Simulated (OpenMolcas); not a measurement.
# Ce²⁺ among point charges: CASSCF and CASPT2 levels and susceptibility

How does a field of 6 point charges split the states of Ce²⁺, and what χT follows?

Program: OpenMolcas 26.06. Level of theory: state-averaged CASSCF and CASPT2, spin-orbit coupling by RASSI with atomic mean-field integrals. These are calculated values, not measurements, unless marked.

**1. The system**

```
Species                           : Ce²⁺ (cerium, Z = 58, 56 electrons)
Basis                             : ANO-RCC-VDZP [7s6p4d2f1g], 68 functions
Scalar Hamiltonian                : DKH2, point nucleus
Inactive shells                   : 1s 2s 2p 3s 3p 3d 4s 4p 4d 5s 5p
Active space                      : 2 electrons in 7 orbitals (4f)
Some configurations of this space : 4f²
Orbitals                          : optimised for the highest spin of each parity, averaged over all roots
```

The outer shells:

4f2
```
4f [↑ ][↑ ][  ][  ][  ][  ][  ]
```

The ion sits among 6 point charges of -0.5 e arranged as an octahedron (Oh), 2.59 Å from the ion.

Each step is its own input file, run in one work folder so that later steps find the files of earlier ones. Labels, J, g values, rates, χT and fits are worked out afterwards by a script from the matrices that RASSI stores. The input lists half of the charges; inversion (Group=XYZ) makes the rest.

**2. GATEWAY and SEWARD: basis and integrals**

Input file a.inp:

```
&GATEWAY
Coord
1

Ce 0.0 0.0 0.0
Basis=ANO-RCC-VDZP
Group=XYZ
NoMove
AngMom=0.0 0.0 0.0
AMFI
XField
3 Angstrom 0
2.590000 0.000000 0.000000 -0.500000
0.000000 2.590000 0.000000 -0.500000
0.000000 0.000000 2.590000 -0.500000
&SEWARD
```

The program printed:

```text
Basis set label: CE.ANO-RCC...7S6P4D2F1G.

      Electronic valence basis set:
      ------------------
      Associated Effective Charge  58.000000 au
      Associated Actual Charge     58.000000 au
      Nuclear Model: Point charge

      Shell  nPrim  nBasis  Cartesian Spherical Contaminant
         s      25       7        X
         p      22       6        X
         d      15       4                 X
         f      11       2                 X
         g       4       1                 X
                  Relativistic Douglas-Kroll-Hess integrals:
                    - DKH order of Hamiltonian: 2
                    - DKH order of Properties : 0
                  Atomic mean-field integrals
```

**3. CASSCF: triplets of even parity, 21 roots**

Input file a.inp:

```
&RASSCF
FileOrb=start.orb
Symmetry=1
Spin=3
nActEl=2 0 0
Inactive=15 12
Ras2=0 7
CIRoot=21 21 1
SDav=21
CIMx=300
Iter=120 100
PrWF=0.3
OrbListing=Nothing
MaxOrb=0
>>> COPY $Project.JobIph JOB001
```

start.orb holds the contracted functions of the basis, ordered by shell, or the orbitals of the step before.

The program printed:

```text
Wave function specifications:
      -----------------------------

      Number of closed shell electrons          54
      Number of electrons in active shells       2
      Max number of holes in RAS1 space          0
      Max nr of electrons in RAS3 space          0
      Number of inactive orbitals               27
      Number of active orbitals                  7
      Number of secondary orbitals              34
      Spin quantum number                      1.0
      State symmetry                             1
Orbital specifications:
      -----------------------

      Symmetry species                           1   2
                                                ag  au
      Frozen orbitals                            0   0
      Inactive orbitals                         15  12
      Active orbitals                            0   7
      RAS1 orbitals                              0   0
      RAS2 orbitals                              0   7
      RAS3 orbitals                              0   0
      Secondary orbitals                        21  13
      Deleted orbitals                           0   0
      Number of basis functions                 36  32
      Number of CSFs                            21
      Number of root(s) required                21
      Iter CI   SX   CI       RASSCF       Energy    max ROT     max BLB   max BLB  Level Ln srch  Step   QN
          iter iter root      energy       change     param      element    value   shift minimum  type update
 Nr of preliminary CI iterations:   1
      Total energies have been shifted. Add                -8000.00 au
        1   1    7    0  -853.87203099    0.00E+00   6.72E-02   15  17 1  1.64E-01*  0.91   0.00    SX    NO
        2   1    7    0  -853.91753632   -4.55E-02* -1.01E-02    8  24 2  3.63E-02*  0.74   0.00    SX    NO
        3   1    6    0  -853.91886817   -1.33E-03*  3.73E-03   10  23 2  9.50E-03*  0.75   0.00    SX    NO
        4   1    6    0  -853.91898483   -1.17E-04*  2.09E-03   10  23 2  1.86E-03*  0.75   0.00    SX    NO
        5   1    6    0  -853.91900356   -1.87E-05*  1.40E-03   10  23 2  1.09E-03*  0.75   1.68    LS   YES
        6   1    6    0  -853.91900721   -3.65E-06*  1.02E-03   10  23 1  1.23E-03*  0.75   1.01    QN   YES
        7   1    5    0  -853.91900933   -2.12E-06*  3.79E-04   10  23 2 -2.19E-04*  0.75   1.07    QN   YES
        8   1    5    0  -853.91900950   -1.69E-07*  2.28E-04   12  25 2 -1.09E-04*  0.75   1.60    LS   YES
        9   1    5    0  -853.91900953   -2.77E-08* -5.84E-05   14  27 1 -9.30E-05   0.75   1.00    QN   YES
       10   1    4    0  -853.91900954   -1.36E-08* -6.30E-05   11  24 1 -2.93E-05   0.75   1.55    QN   YES
       11   1    4    0  -853.91900955   -2.97E-09   1.02E-05    7  23 2 -5.57E-06   0.75   1.07    QN   YES
      Convergence after 11 iterations
       12   1    4    0  -853.91900955   -8.19E-11   1.02E-05    9  25 2 -1.58E-06   0.75   1.07    QN   YES
      Natural orbitals and occupation numbers for root  1
      sym 2:   0.612689   0.342663  -0.000000   0.342663   0.044648   0.612689   0.044648
      Natural orbitals and occupation numbers for root  2
      sym 2:   0.612484   0.343083  -0.000000   0.044434   0.044434   0.343083   0.612484
      Natural orbitals and occupation numbers for root  3
      sym 2:  -0.000000   0.339050   0.614445   0.046505   0.046505   0.614445   0.339050
::    RASSCF root number  1 Total energy:  -8853.94253382
::    RASSCF root number  2 Total energy:  -8853.94253382
::    RASSCF root number  3 Total energy:  -8853.94253382
::    RASSCF root number  4 Total energy:  -8853.94191855
::    RASSCF root number  5 Total energy:  -8853.94191855
::    RASSCF root number  6 Total energy:  -8853.94191855
::    RASSCF root number  7 Total energy:  -8853.94119352
::    RASSCF root number  8 Total energy:  -8853.94119352
::    RASSCF root number  9 Total energy:  -8853.94101897
::    RASSCF root number 10 Total energy:  -8853.94101897
::    RASSCF root number 11 Total energy:  -8853.94101897
::    RASSCF root number 12 Total energy:  -8853.91945072
::    RASSCF root number 13 Total energy:  -8853.91945072
::    RASSCF root number 14 Total energy:  -8853.91945072
::    RASSCF root number 15 Total energy:  -8853.91880368
::    RASSCF root number 16 Total energy:  -8853.91880368
::    RASSCF root number 17 Total energy:  -8853.91880368
::    RASSCF root number 18 Total energy:  -8853.91815883
::    RASSCF root number 19 Total energy:  -8853.83582580
::    RASSCF root number 20 Total energy:  -8853.83582580
::    RASSCF root number 21 Total energy:  -8853.83582580
```

**4. Reference wave functions, singlets of even parity, 28 roots**

Input file a.inp:

```
&RASSCF
FileOrb=start.orb
Symmetry=1
Spin=1
nActEl=2 0 0
Inactive=15 12
Ras2=0 7
CIRoot=28 28 1
SDav=28
CIMx=300
Iter=120 100
PrWF=0.3
OrbListing=Nothing
MaxOrb=0
CIOnly
>>> COPY $Project.JobIph JOB002
```

The program printed:

```text
Wave function specifications:
      -----------------------------

      Number of closed shell electrons          54
      Number of electrons in active shells       2
      Max number of holes in RAS1 space          0
      Max nr of electrons in RAS3 space          0
      Number of inactive orbitals               27
      Number of active orbitals                  7
      Number of secondary orbitals              34
      Spin quantum number                      0.0
      State symmetry                             1
Orbital specifications:
      -----------------------

      Symmetry species                           1   2
                                                ag  au
      Frozen orbitals                            0   0
      Inactive orbitals                         15  12
      Active orbitals                            0   7
      RAS1 orbitals                              0   0
      RAS2 orbitals                              0   7
      RAS3 orbitals                              0   0
      Secondary orbitals                        21  13
      Deleted orbitals                           0   0
      Number of basis functions                 36  32
      Number of CSFs                            28
      Number of root(s) required                28
      Iter CI   SX   CI       RASSCF       Energy    max ROT     max BLB   max BLB  Level Ln srch  Step   QN
          iter iter root      energy       change     param      element    value   shift minimum  type update
 Nr of preliminary CI iterations:   1
        1   1    0    0 -8853.86612401    0.00E+00   0.00E+00   14  27 2 -4.79E-03*  0.00   0.00    SX    NO
      Natural orbitals and occupation numbers for root  1
      sym 2:   0.026895   1.148489   0.256942   0.256942   0.256942   0.026895   0.026895
      Natural orbitals and occupation numbers for root  2
      sym 2:   0.228721   0.513920   0.228721   0.000000   0.257359   0.513920   0.257359
      Natural orbitals and occupation numbers for root  3
      sym 2:   0.117406   0.623721   0.000000   0.117406   0.258873   0.258873   0.623721
::    RASSCF root number  1 Total energy:  -8853.91675673
::    RASSCF root number  2 Total energy:  -8853.91667077
::    RASSCF root number  3 Total energy:  -8853.91667077
::    RASSCF root number  4 Total energy:  -8853.91667077
::    RASSCF root number  5 Total energy:  -8853.91663072
::    RASSCF root number  6 Total energy:  -8853.91663072
::    RASSCF root number  7 Total energy:  -8853.91568113
::    RASSCF root number  8 Total energy:  -8853.91568113
::    RASSCF root number  9 Total energy:  -8853.91568113
::    RASSCF root number 10 Total energy:  -8853.86280495
::    RASSCF root number 11 Total energy:  -8853.86280495
::    RASSCF root number 12 Total energy:  -8853.86280495
::    RASSCF root number 13 Total energy:  -8853.86104914
::    RASSCF root number 14 Total energy:  -8853.86104914
::    RASSCF root number 15 Total energy:  -8853.84633392
::    RASSCF root number 16 Total energy:  -8853.84606352
::    RASSCF root number 17 Total energy:  -8853.84606352
::    RASSCF root number 18 Total energy:  -8853.84606352
::    RASSCF root number 19 Total energy:  -8853.84574266
::    RASSCF root number 20 Total energy:  -8853.84574266
::    RASSCF root number 21 Total energy:  -8853.84574266
::    RASSCF root number 22 Total energy:  -8853.84457464
::    RASSCF root number 23 Total energy:  -8853.84408950
::    RASSCF root number 24 Total energy:  -8853.84408950
::    RASSCF root number 25 Total energy:  -8853.84408950
::    RASSCF root number 26 Total energy:  -8853.84392547
::    RASSCF root number 27 Total energy:  -8853.84392547
::    RASSCF root number 28 Total energy:  -8853.70743877
```

CIOnly: the orbitals of an earlier block are kept, and only the CI is solved.

**5. State interaction with spin-orbit coupling**

Input file a.inp:

```
&RASSI
NrOfJobIphs=2 21 27
1 2 3 4 5 6 7 8 9 10 11 12 13 14 15 16 17 18 19 20 21
1 2 3 4 5 6 7 8 9 10 11 12 13 14 15 16 17 18 19 20 21 22 23 24 25 26 27
IphNames
JOB001
JOB002
EJob
SpinOrbit
DIPRint=1.0
SOCoupling=1000.0
Subsets=2
Property=9
'ANGMOM' 1 'ANGMOM' 2 'ANGMOM' 3 'MLTPL  1' 1 'MLTPL  1' 2 'MLTPL  1' 3
'AMFI' 1 'AMFI' 2 'AMFI' 3
SOProperty=3
'ANGMOM' 1 'ANGMOM' 2 'ANGMOM' 3
```

The program printed:

```text
SPIN-FREE ENERGIES:
  (Shifted by EMIN (a.u.) =      -8853.9425338177)

 SF State       Relative EMIN(au)   Rel lowest level(eV)    D:o, cm**(-1)      L_eff

     1             0.0000000000        0.0000000000              0.0000         5.0
     2             0.0000000000        0.0000000000              0.0000         5.0
     3             0.0000000000        0.0000000000              0.0000         5.0
     4             0.0006152705        0.0167423639            135.0363         5.0
     5             0.0006152705        0.0167423639            135.0363         5.0
     6             0.0006152705        0.0167423639            135.0363         5.0
     7             0.0013403013        0.0364714572            294.1621         5.0
     8             0.0013403013        0.0364714572            294.1621         5.0
     9             0.0015148460        0.0412210594            332.4703         5.0
    10             0.0015148460        0.0412210594            332.4703         5.0
    11             0.0015148460        0.0412210594            332.4703         5.0
    12             0.0230830998        0.6281231434           5066.1548         3.0
    13             0.0230830998        0.6281231434           5066.1548         3.0
    14             0.0230830998        0.6281231434           5066.1548         3.0
    15             0.0237301354        0.6457298808           5208.1627         3.0
    16             0.0237301354        0.6457298808           5208.1627         3.0
    17             0.0237301354        0.6457298808           5208.1627         3.0
    18             0.0243749880        0.6632772122           5349.6915         3.0
    22             0.0257770860        0.7014302439           5657.4165         4.0
    23             0.0258630481        0.7037693912           5676.2829         4.0
    24             0.0258630481        0.7037693912           5676.2829         4.0
    25             0.0258630481        0.7037693912           5676.2829         4.0
    26             0.0259030952        0.7048591294           5685.0723         4.0
    27             0.0259030952        0.7048591294           5685.0723         4.0
    28             0.0268526859        0.7306988066           5893.4833         4.0
    29             0.0268526859        0.7306988066           5893.4833         4.0
    30             0.0268526859        0.7306988066           5893.4833         4.0
    31             0.0797288695        2.1695330625          17498.4642         2.0
    32             0.0797288695        2.1695330625          17498.4642         2.0
    33             0.0797288695        2.1695330625          17498.4642         2.0
    34             0.0814846774        2.2173110301          17883.8195         2.0
    35             0.0814846774        2.2173110301          17883.8195         2.0
    36             0.0961999020        2.6177326909          21113.4380         6.0
    37             0.0964703013        2.6250906300          21172.7838         6.0
    38             0.0964703013        2.6250906300          21172.7838         6.0
    39             0.0964703013        2.6250906300          21172.7838         6.0
    40             0.0967911610        2.6338216660          21243.2044         6.0
    41             0.0967911610        2.6338216660          21243.2044         6.0
    42             0.0967911610        2.6338216660          21243.2044         6.0
    43             0.0979591732        2.6656048989          21499.5534         6.0
Eigenvalues of complex Hamiltonian:
   -----------------------------------
  (Shifted by EMIN (a.u.) =      -8853.9425338177)

 SO State       Relative EMIN(au)   Rel lowest level(eV)    D:o, cm**(-1)     J-value

     1            -0.0088050142        0.0000000000              0.0000         3.2
     2            -0.0083646795        0.0119821178             96.6423         1.6
     3            -0.0083646795        0.0119821186             96.6423         3.8
     4            -0.0083646795        0.0119821179             96.6423         3.7
     5            -0.0080545056        0.0204223805            164.7176         3.5
     6            -0.0080545056        0.0204223796            164.7176         2.8
     7            -0.0073973304        0.0383050283            308.9509         3.0
     8            -0.0073973304        0.0383050281            308.9509         3.5
     9            -0.0073973304        0.0383050282            308.9509         3.0
    10            -0.0010094740        0.2121274568           1710.9233         4.8
    11            -0.0010094740        0.2121274561           1710.9233         3.5
    12            -0.0010094740        0.2121274569           1710.9233         3.6
    13            -0.0007591120        0.2189401551           1765.8714         3.7
    14            -0.0007591119        0.2189401560           1765.8714         4.6
    15            -0.0007591119        0.2189401557           1765.8714         3.7
    16            -0.0001787249        0.2347332901           1893.2517         3.4
    17            -0.0001787250        0.2347332896           1893.2517         4.5
    18            -0.0000481829        0.2382855188           1921.9023         4.2
    19            -0.0000481829        0.2382855189           1921.9023         4.2
    20            -0.0000481830        0.2382855187           1921.9023         3.5
    21             0.0067967868        0.4245466340           3424.1995         4.2
    22             0.0067967868        0.4245466346           3424.1995         5.3
    23             0.0068949828        0.4272186840           3445.7511         5.7
    24             0.0068949828        0.4272186832           3445.7511         2.5
    25             0.0068949828        0.4272186832           3445.7511         5.6
    26             0.0072396501        0.4365975576           3521.3968         4.8
    27             0.0078079954        0.4520630233           3646.1342         4.4
    28             0.0078079954        0.4520630231           3646.1342         5.6
    29             0.0078079954        0.4520630231           3646.1342         4.4
    30             0.0079878513        0.4569571507           3685.6080         4.6
    31             0.0079878513        0.4569571506           3685.6080         4.9
    32             0.0079878513        0.4569571506           3685.6080         4.9
    33             0.0081270022        0.4607436388           3716.1481         4.8
    34             0.0172208613        0.7082001527           5712.0194         1.9
    35             0.0172208613        0.7082001524           5712.0194         1.2
    36             0.0175410335        0.7169124806           5782.2891         1.0
    37             0.0175410335        0.7169124806           5782.2891         1.8
    38             0.0175410335        0.7169124804           5782.2891         1.8
    39             0.0217237792        0.8307307896           6700.2957         3.2
    40             0.0217375257        0.8311048522           6703.3127         2.0
    41             0.0217375257        0.8311048520           6703.3127         3.4
Weights of the five most important spin-orbit-free states for each spin-orbit state.

 SO State  Total energy (au)           Spin-free states, spin, and weights
 -------------------------------------------------------------------------------------------------------
    1        -0.008805       1 1.0  0.3247    2 1.0  0.3247    3 1.0  0.3247   22 0.0  0.0208    9 1.0  0.0016
    2        -0.008365       3 1.0  0.2180    1 1.0  0.2164    4 1.0  0.2031    5 1.0  0.2029    7 1.0  0.1019
    3        -0.008365       3 1.0  0.2196    2 1.0  0.2161    6 1.0  0.2032    5 1.0  0.2027    8 1.0  0.1299
    4        -0.008365       1 1.0  0.2193    2 1.0  0.2182    4 1.0  0.2028    6 1.0  0.2028    7 1.0  0.0930
    5        -0.008055       6 1.0  0.3824    5 1.0  0.1519   11 1.0  0.1413   10 1.0  0.1017    1 1.0  0.0794
    6        -0.008055       4 1.0  0.3378    5 1.0  0.2412    9 1.0  0.1603    2 1.0  0.0906   10 1.0  0.0636
    7        -0.007397       9 1.0  0.2904   11 1.0  0.2459    8 1.0  0.2292    7 1.0  0.1537   10 1.0  0.0482
    8        -0.007397       8 1.0  0.3004   11 1.0  0.2921   10 1.0  0.2898    7 1.0  0.0824   30 0.0  0.0120
    9        -0.007397       7 1.0  0.3381    9 1.0  0.2916   10 1.0  0.2465   11 1.0  0.0464    8 1.0  0.0447
   10        -0.001009       1 1.0  0.2625    3 1.0  0.2550    4 1.0  0.1930    5 1.0  0.1784    7 1.0  0.0515
   11        -0.001009       3 1.0  0.2671    2 1.0  0.2630    6 1.0  0.1929    5 1.0  0.1925    8 1.0  0.0657
   12        -0.001009       1 1.0  0.2676    2 1.0  0.2545    4 1.0  0.1924    6 1.0  0.1784    7 1.0  0.0471
```

These steps: 11 s of run time, 1 thread, shared host.

Spin-free states, with their symmetry labels:

| state | degeneracy | E (cm-1) | free-ion L (%) |
| --- | --- | --- | --- |
| 3T1 | 3 | 0 | H (100) |
| 3T2 | 3 | 135 | H (100) |
| 3E | 2 | 294 | H (100) |
| 3T1 | 3 | 332 | H (100) |
| 3T1 | 3 | 5066 | F (100) |
| 3T2 | 3 | 5208 | F (100) |
| 3A2 | 1 | 5350 | F (100) |
| 1A1 | 1 | 5657 | G (100) |
| 1T1 | 3 | 5676 | G (100) |
| 1E | 2 | 5685 | G (100) |
| 1T2 | 3 | 5893 | G (100) |
| 1T2 | 3 | 17498 | D (100) |
| 1E | 2 | 17884 | D (100) |
| 1A1 | 1 | 21113 | I (100) |
| 1T1 | 3 | 21173 | I (100) |
| 1T2 | 3 | 21243 | I (100) |
| 1A2 | 1 | 21500 | I (100) |
| 1T2 | 3 | 21606 | I (100) |
| 1E | 2 | 21642 | I (100) |
| 3T1 | 3 | 23420 | P (100) |

With spin-orbit coupling:

```
E (cm-1)  Degeneracy  Label  2S+1     J  abs mJ (%)
     0.0           1     A1     3  4.00      0 (58)
    96.6           3     T1     3  4.00      1 (58)
   164.7           2      E     3  4.00      2 (50)
   309.0           3     T2     3  4.00      3 (58)
    1711           3     T1     3  5.00      5 (35)
    1766           3     T2     3  5.00      2 (33)
    1893           2      E     3  4.99      2 (50)
    1922           3     T1     3  5.00      3 (57)
    3424           2      E     3  6.00      0 (44)
    3446           3     T2     3  6.00      1 (54)
    3521           1     A2     3  6.00      2 (69)
    3646           3     T2     3  5.99      5 (39)
    3686           3     T1     3  5.99      4 (33)
    3716           1     A1     3  5.99      4 (87)
    5712           2      E     3  2.01      2 (50)
    5782           3     T2     3  2.02      1 (66)
    6700           1     A1     1  4.01      0 (58)
    6703           3     T1     3  3.76      1 (49)
    6758           2      E     1  4.00      2 (50)
    6769           3     T2     3  3.28      1 (33)
    6819           3     T1     3  3.30      1 (34)
    6849           1     A2     3  3.00     2 (100)
    6943           3     T2     3  3.77      3 (50)
    8936           1     A1     3  4.00      0 (58)
```

Powder χT (cm³ K/mol): 0.05 at 2 K, 0.11 at 5 K, 0.23 at 10 K, 0.45 at 20 K, 1.01 at 50 K, 1.38 at 100 K, 1.50 at 150 K, 1.55 at 200 K, 1.59 at 250 K, 1.61 at 300 K.

Stevens parameters of the J = 4 multiplet, 309 cm⁻¹ wide (cm⁻¹): B40 = -9.094e-02, B44 = -4.544e-01, B60 = 1.861e-04, B64 = -3.899e-03.

(Continued in part 2 of 2.)

Cost: of two timed runs behind this, the shorter needed 11 s of wall time and the longer 13 s, on one thread (processor not recorded).
